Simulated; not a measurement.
**Te2Mo: a relaxation**

The task: find the equilibrium cell of Te2Mo, and whether it has a gap.

Program: an electronic-structure code. Level of theory: DFT PBE, scalar-relativistic, plane waves, PAW. These are calculated values, not measurements.

Symmetry: P6_3/mmc, No. 194, hexagonal system. The conventional cell has a = 3.566 Å, b = 3.566 Å, c = 14.648 Å, α = 90.00°, β = 90.00°, γ = 120.00°. Te (site symmetry 3m) is surrounded by 3 Mo at 2.73 Å. Mo (site symmetry -6m2) has 6 Te at 2.73 Å as nearest neighbours.

Coordinates:

```cif
data_structure
_symmetry_space_group_name_H-M 'P6_3/mmc'
_symmetry_Int_Tables_number 194
_cell_length_a 3.5657
_cell_length_b 3.5657
_cell_length_c 14.6478
_cell_angle_alpha 90.000
_cell_angle_beta 90.000
_cell_angle_gamma 120.000
_cell_volume 161.28
loop_
_atom_site_label
_atom_site_type_symbol
_atom_site_symmetry_multiplicity
_atom_site_Wyckoff_symbol
_atom_site_fract_x
_atom_site_fract_y
_atom_site_fract_z
_atom_site_occupancy
Te1 Te 4 f 0.33333 0.66667 0.62782 1
Mo1 Mo 2 c 0.33333 0.66667 0.25000 1
```

The structure comes from the Materials Project (structure only).

The structure above is the start of the run; the results belong to its end.

| quantity | value |
| --- | --- |
| relaxed cell | a = 3.557 Å, b = 3.557 Å, c = 15.332 Å, α = 90.00°, β = 90.00°, γ = 120.00° |
| space group (0.01 Å) | P6_3/mmc (No. 194) |
| volume | 27.99 Å³/atom |
| formation energy (elements from runs with the same settings, not shown) | -0.27 eV/atom |
| energy, smearing taken to zero | -6305.5805 eV/atom |
| gap on the mesh | 1.02 eV |
| remaining pressure | 0.00 GPa |

**Reading.** The cell grew by 4.1 % in volume on relaxing. The shape changed too: the edges of the input's cell moved by -0.3, -0.3, +4.7 %. One edge grew alone, across layers that this level holds without a dispersion term. Measured lattice constant a of Te2Mo: 3.52085 Å (quoted in “MBE growth of 2H-MoTe2 and 1T'-MoTe2 on 3D substrates”, 2017, arxiv:1705.00651). This calculation gives 3.557 Å (+1.0 %). A measured lattice constant c of Te2Mo is 13.9664 Å (quoted in “MBE growth of 2H-MoTe2 and 1T'-MoTe2 on 3D substrates”, 2017, arxiv:1705.00651); the calculated 15.332 Å misses it by +9.8 %. So large a difference can come from the functional (as between layers that it hardly binds), but also from another choice of axes, another phase or a misread value. That is the cell relaxed with PBE, without thermal expansion or zero-point motion. This level has no dispersion term, which layered crystals need along their stacking axis. The mesh shows a gap of 1.02 eV.  Spin-orbit coupling is left out, which matters for the bands of Te. Layers here are held mostly by dispersion, which this level lacks, so their spacing and the stiffness across them are unreliable there.

The gaps are Kohn-Sham values of a semilocal functional, not quasiparticle or optical gaps. Such gaps usually fall short of the measured ones; spin-orbit coupling, left out here, narrows gaps with Te, so the two errors partly cancel.

Q: Write the input and the launch command of the relaxation that these results rest on.

A: The one used for the relaxation. It is one of several that fit.

input.yaml reads:

```yaml
crystal:
  lattice:
    - [3.56565456, 0.0, 0.0]
    - [-1.78282728, 3.08794743, 0.0]
    - [0.0, 0.0, 14.64777841]
  atoms:
    - { symbol: Te, position: [0.33333333, 0.66666667, 0.62782269] }
    - { symbol: Te, position: [0.66666667, 0.33333333, 0.12782269] }
    - { symbol: Te, position: [0.66666667, 0.33333333, 0.37217731] }
    - { symbol: Te, position: [0.33333333, 0.66666667, 0.87217731] }
    - { symbol: Mo, position: [0.33333333, 0.66666667, 0.25] }
    - { symbol: Mo, position: [0.66666667, 0.33333333, 0.75] }
basis:
  ecutwfc: 420
kpoints:
  mp_grid: { grid: [12, 12, 2] }
hamiltonian:
  xc: pbe
scf:
  occupations: { method: gaussian, width: 0.02 }
output:
  forces: true
  stress: true
  eigenvalues: true
relax:
  adjacent_minimum: "off"
  f_tol: 0.005
  max_steps: 80
  cell: { stress_tol: 0.05 }
```

Command:

```sh
$ dft run input.yaml --threads 4 --pin off --max-ram 8192MiB --backend cpu --events-out ev --progress --plain --runs-dir out
```

Wall-clock times with 6 atoms in the input: PBE single point, 1.7 s; PBE cell relaxation, 42 s. They ran on 4 threads of Arm Neoverse V1. Each time covers all that its run computed. The hosts were shared with other jobs. The program was a development build.
